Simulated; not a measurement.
# C₆H₁₈BP: single points with varied inputs, part 2 of 2

Gaussian basis; the settings change from run to run. Earlier steps stand in the parts before.

**8. BLYP/def2-mTZVP**

Options: atoms shaken by 0.03 Å, D3(BJ) with three-body dispersion.

The input, in.yaml:

```yaml
crystal:
  periodic: [false, false, false]
  atoms:
    - {symbol: B, position_ang: [-0.090166, -2.310188, 0.577092]}
    - {symbol: P, position_ang: [-0.068235, -0.427935, -0.057155]}
    - {symbol: C, position_ang: [-1.598951, 0.119301, -0.964769]}
    - {symbol: C, position_ang: [-2.770267, 0.118579, -0.040705]}
    - {symbol: C, position_ang: [0.224514, 0.680071, 1.331885]}
    - {symbol: C, position_ang: [0.297546, 2.192397, 0.962422]}
    - {symbol: C, position_ang: [1.266731, -0.147726, -1.257685]}
    - {symbol: C, position_ang: [2.625062, -0.403952, -0.687642]}
    - {symbol: H, position_ang: [-1.145997, -2.313043, 1.328221]}
    - {symbol: H, position_ang: [-0.293718, -2.908623, -0.439872]}
    - {symbol: H, position_ang: [0.900818, -2.453042, 1.111184]}
    - {symbol: H, position_ang: [-1.364879, 1.087433, -1.333332]}
    - {symbol: H, position_ang: [-1.624452, -0.600385, -1.799741]}
    - {symbol: H, position_ang: [-2.980640, -0.976719, 0.336124]}
    - {symbol: H, position_ang: [-2.774090, 0.754520, 0.718663]}
    - {symbol: H, position_ang: [-3.658039, 0.336812, -0.679526]}
    - {symbol: H, position_ang: [1.159742, 0.388132, 1.829587]}
    - {symbol: H, position_ang: [-0.606085, 0.546268, 2.053557]}
    - {symbol: H, position_ang: [0.446981, 2.813424, 1.824602]}
    - {symbol: H, position_ang: [1.118428, 2.361879, 0.228122]}
    - {symbol: H, position_ang: [-0.601430, 2.553854, 0.481473]}
    - {symbol: H, position_ang: [1.246004, 0.990143, -1.605258]}
    - {symbol: H, position_ang: [1.129310, -0.792504, -2.095873]}
    - {symbol: H, position_ang: [2.755938, -1.428676, -0.300869]}
    - {symbol: H, position_ang: [3.437811, -0.316037, -1.429092]}
    - {symbol: H, position_ang: [2.917783, 0.214799, 0.131946]}
basis:
  gaussian: {orbitals: def2-mTZVP}
hamiltonian: {xc: {name: BLYP}, dispersion: d3bjatm}
```

The run is started by

```
$ dft run in.yaml --threads 4 --pin off --events-out ev --progress --plain --max-ram 41984MiB --backend cpu
```

What it wrote:

```text
Functional definition: BLYP
  name "BLYP"
  cite "Becke, Phys. Rev. A 38, 3098 (1988) doi:10.1103/PhysRevA.38.3098"
  cite "Lee, Yang & Parr, Phys. Rev. B 37, 785 (1988) doi:10.1103/PhysRevB.37.785"
  parameter beta = 0.0042
  parameter a = 0.04918
  parameter b = 0.132
  parameter c = 0.2533
  parameter d = 0.349
  exchange = b88_x(beta = beta)
  correlation = lyp_c(a = a, b = b, c = c, d = d)
2291 factors; their error is unknown
mean field evaluation 1: about -16442.1130 eV, gradient 1.2e2 eV
mean field evaluation 2: about -16393.9057 eV, gradient 1.7e2 eV
mean field evaluation 4: about -16476.8397 eV, gradient 1.4e1 eV
mean field evaluation 8: about -16477.3905 eV, gradient 2.3e-1 eV
mean field evaluation 16: about -16477.2419 eV, gradient 5.2e-4 eV
mean field -16477.24193857 eV, -605.5274725667 hartree, gradient 4.9e-5 eV, S^2 0.000000; 0 other end points of the search recorded, 0 dependent functions left out
reference -16477.24247924 eV, -605.5274924359 hartree; 37, 37 occupied and 172, 172 virtual orbitals, 2291 factors
Total energy: -16478.78594381 eV, -605.5842137128 hartree
```

Run time: 5.5 s. Hardware: 4 threads of AMD EPYC 7R13, shared host; peak memory 0.39 GiB.

**9. r2SCAN0/pcseg-2**

Options: atoms shaken by 0.03 Å, high accuracy.

The input, in.yaml:

```yaml
crystal:
  periodic: [false, false, false]
  atoms:
    - {symbol: B, position_ang: [-0.090882, -2.276147, 0.575497]}
    - {symbol: P, position_ang: [-0.038925, -0.480482, -0.022935]}
    - {symbol: C, position_ang: [-1.476485, 0.098509, -0.909578]}
    - {symbol: C, position_ang: [-2.756195, 0.055227, -0.083366]}
    - {symbol: C, position_ang: [0.226616, 0.727122, 1.286161]}
    - {symbol: C, position_ang: [0.247276, 2.201886, 0.925632]}
    - {symbol: C, position_ang: [1.312748, -0.125539, -1.297281]}
    - {symbol: C, position_ang: [2.729963, -0.410834, -0.683104]}
    - {symbol: H, position_ang: [-1.024272, -2.315015, 1.309131]}
    - {symbol: H, position_ang: [-0.315253, -2.916796, -0.508989]}
    - {symbol: H, position_ang: [0.923919, -2.477469, 1.078620]}
    - {symbol: H, position_ang: [-1.325886, 1.070955, -1.325314]}
    - {symbol: H, position_ang: [-1.655753, -0.575375, -1.766360]}
    - {symbol: H, position_ang: [-2.926234, -0.955868, 0.346611]}
    - {symbol: H, position_ang: [-2.716158, 0.781179, 0.747131]}
    - {symbol: H, position_ang: [-3.696044, 0.372823, -0.655394]}
    - {symbol: H, position_ang: [1.106885, 0.413504, 1.833936]}
    - {symbol: H, position_ang: [-0.586067, 0.519910, 2.045883]}
    - {symbol: H, position_ang: [0.465211, 2.791891, 1.806584]}
    - {symbol: H, position_ang: [1.171438, 2.393997, 0.295235]}
    - {symbol: H, position_ang: [-0.649692, 2.552532, 0.519887]}
    - {symbol: H, position_ang: [1.233838, 0.910071, -1.676728]}
    - {symbol: H, position_ang: [1.016438, -0.792035, -2.055577]}
    - {symbol: H, position_ang: [2.721208, -1.443212, -0.281422]}
    - {symbol: H, position_ang: [3.486779, -0.303111, -1.394797]}
    - {symbol: H, position_ang: [2.874596, 0.330784, 0.126356]}
basis:
  gaussian: {orbitals: pcseg-2}
hamiltonian: {xc: {name: r2SCAN0}}
accuracy: high
output: {forces: true}
```

The run is started by

```
$ dft run in.yaml --threads 4 --pin off --events-out ev --progress --plain --max-ram 41984MiB --backend cuda --devices 0, --max-vram 37GiB
```

What it wrote, shortened:

```text
Functional definition: r2SCAN0
  name "r2SCAN0"
  cite "Bursch, Neugebauer, Ehlert & Grimme, J. Chem. Phys. 156, 134105 (2022) doi:10.1063/5.0086040"
  cite "Furness, Kaplan, Ning, Perdew & Sun, J. Phys. Chem. Lett. 11, 8208 (2020) doi:10.1021/acs.jpclett.0c02405"
  cite "Furness, Kaplan, Ning, Perdew & Sun, J. Phys. Chem. Lett. 11, 9248 (2020) doi:10.1021/acs.jpclett.0c03077"
  parent r2scan
[...]
9482 factors; integrals over basis functions are off by at most 9.7e-8 eV
[...]
mean field -16478.28901998 eV, -605.5659520987 hartree, gradient 5.8e-8 eV, S^2 0.000000; 0 other end points of the search recorded, 0 dependent functions left out
[...]
reference -16478.28902133 eV, -605.5659521485 hartree; 37, 37 occupied and 459, 459 virtual orbitals, 9482 factors
Total energy: -16478.28902133 eV, -605.5659521485 hartree
[...]
Atom 16 at     1.106885     0.413504     1.833936 Å, force     0.333457     0.077300    -0.127063 eV/Å
Atom 17 at    -0.586067     0.519910     2.045883 Å, force     0.685158     0.226930    -0.875997 eV/Å
Atom 18 at     0.465211     2.791891     1.806584 Å, force    -0.222428     0.026925     0.308688 eV/Å
Atom 19 at     1.171438     2.393997     0.295235 Å, force    -1.523757    -0.048962     0.225835 eV/Å
Atom 20 at    -0.649692     2.552532     0.519887 Å, force    -1.073487     0.456583    -0.931405 eV/Å
Atom 21 at     1.233838     0.910071    -1.676728 Å, force    -0.050510    -0.583048     0.274301 eV/Å
Atom 22 at     1.016438    -0.792035    -2.055577 Å, force     0.122469    -0.831626    -1.198768 eV/Å
Atom 23 at     2.721208    -1.443212    -0.281422 Å, force     0.239258     0.790659    -0.119045 eV/Å
Atom 24 at     3.486779    -0.303111    -1.394797 Å, force     1.108235     0.144666    -1.041331 eV/Å
Atom 25 at     2.874596     0.330784     0.126356 Å, force     0.188262    -0.670793    -0.392623 eV/Å
Dipole moment:     0.034425     1.014241    -0.250360 e Å
```

It took 25 s on 1 × H100 (card shared with other runs) with 4 threads of AMD EPYC 7R13, shared host; peak host memory 2.5 GiB.

Largest force 3.228 eV/Å, dipole 5.02 D.

**10. PBE0/6-31G**

Options: D3(BJ) with three-body dispersion, high accuracy.

The input, in.yaml:

```yaml
crystal:
  periodic: [false, false, false]
  atoms:
    - {symbol: B, position_ang: [-0.137080, -2.264096, 0.531887]}
    - {symbol: P, position_ang: [-0.045632, -0.460483, -0.054517]}
    - {symbol: C, position_ang: [-1.537741, 0.101909, -0.936307]}
    - {symbol: C, position_ang: [-2.794364, 0.069233, -0.079753]}
    - {symbol: C, position_ang: [0.207746, 0.714046, 1.314912]}
    - {symbol: C, position_ang: [0.292112, 2.184827, 0.944136]}
    - {symbol: C, position_ang: [1.292399, -0.143520, -1.250042]}
    - {symbol: C, position_ang: [2.679945, -0.419583, -0.691198]}
    - {symbol: H, position_ang: [-1.078401, -2.319037, 1.295575]}
    - {symbol: H, position_ang: [-0.300433, -2.917090, -0.479433]}
    - {symbol: H, position_ang: [0.919992, -2.489684, 1.083168]}
    - {symbol: H, position_ang: [-1.359696, 1.101706, -1.343869]}
    - {symbol: H, position_ang: [-1.640910, -0.576573, -1.788859]}
    - {symbol: H, position_ang: [-2.950812, -0.923268, 0.345153]}
    - {symbol: H, position_ang: [-2.736795, 0.781900, 0.746302]}
    - {symbol: H, position_ang: [-3.671538, 0.328234, -0.676133]}
    - {symbol: H, position_ang: [1.115061, 0.379266, 1.826036]}
    - {symbol: H, position_ang: [-0.608939, 0.526626, 2.018092]}
    - {symbol: H, position_ang: [0.441994, 2.797961, 1.835469]}
    - {symbol: H, position_ang: [1.125478, 2.384961, 0.267006]}
    - {symbol: H, position_ang: [-0.622111, 2.533566, 0.458684]}
    - {symbol: H, position_ang: [1.209015, 0.882983, -1.619819]}
    - {symbol: H, position_ang: [1.084862, -0.805411, -2.096612]}
    - {symbol: H, position_ang: [2.748239, -1.436626, -0.302648]}
    - {symbol: H, position_ang: [3.437236, -0.298454, -1.468392]}
    - {symbol: H, position_ang: [2.930375, 0.266627, 0.121191]}
basis:
  gaussian: {orbitals: 6-31G}
hamiltonian: {xc: {name: PBE0}, dispersion: d3bjatm}
accuracy: high
```

The run is started by

```
$ dft run in.yaml --threads 4 --pin off --events-out ev --progress --plain --max-ram 41984MiB --backend cpu
```

What it wrote:

```text
Functional definition: PBE0
  name "PBE0"
  cite "Adamo & Barone, J. Chem. Phys. 110, 6158 (1999) doi:10.1063/1.478522"
  cite "Perdew, Burke & Ernzerhof, Phys. Rev. Lett. 77, 3865 (1996) doi:10.1103/PhysRevLett.77.3865"
  parent pbe
  parameter a = 0.25
  parameter kappa = 0.804
  parameter beta = 0.06672455060314922
  exchange = (1 - a)*pbe_x(kappa = kappa, mu = beta*pi^2/3) + a*exact_x
  correlation = pbe_c(beta = beta)
3157 factors; integrals over basis functions are off by at most 7.1e-9 eV
mean field evaluation 1: about -16454.3632 eV, gradient 6.5e1 eV
mean field evaluation 2: about -16454.0227 eV, gradient 6.5e1 eV
mean field evaluation 4: about -16465.1077 eV, gradient 1.5e0 eV
mean field evaluation 8: about -16465.6470 eV, gradient 1.8e-1 eV
mean field evaluation 16: about -16465.6471 eV, gradient 3.7e-5 eV
mean field -16465.64708506 eV, -605.1013695593 hartree, gradient 3.2e-8 eV, S^2 0.000000; 0 other end points of the search recorded, 0 dependent functions left out
reference -16465.64708767 eV, -605.1013696554 hartree; 37, 37 occupied and 75, 75 virtual orbitals, 3157 factors
Total energy: -16466.30834468 eV, -605.1256704024 hartree
```

Wall time 14 s (4 threads of AMD EPYC 7R13, shared host); peak memory 0.74 GiB.

**11. The runs in one table**

```
              level  charge  multiplicity               geometry  functions  energy (eV)   time
    r2SCAN50/STO-3G       0             1  relaxed, point charge         62   -16288.452    6 s
   wB97/aug-cc-pVTZ       0             1                 shaken        786   -16466.827   18 s
    PBE0/def2-TZVPD       1             2                 shaken        464   -16448.906   21 s
       B2PLYP/6-31G       0             1                 shaken        112   -16456.249   25 s
  B97M-V/def2-TZVPP       0             3                relaxed        511   -16476.024   55 s
B3LYP5/x2c-TZVPPall      -1             2                relaxed        511   -16501.783  9.1 s
    BLYP/def2-mTZVP       0             1                 shaken        209   -16478.786  5.5 s
    r2SCAN0/pcseg-2       0             1                 shaken        496   -16478.289   25 s
         PBE0/6-31G       0             1                relaxed        112   -16466.308   14 s
```

**12. Outcome**

What follows sums up all 2 parts.

```
quantity                    value
    runs                        9
quickest   BLYP/def2-mTZVP, 5.5 s
 slowest  B97M-V/def2-TZVPP, 55 s
```

**Reading.** The runs differ in state or geometry as well as level, so their energies can't be set against each other. B97M-V/def2-TZVPP took 10 times as long as BLYP/def2-mTZVP. The jobs differ in tasks and options as well as level.
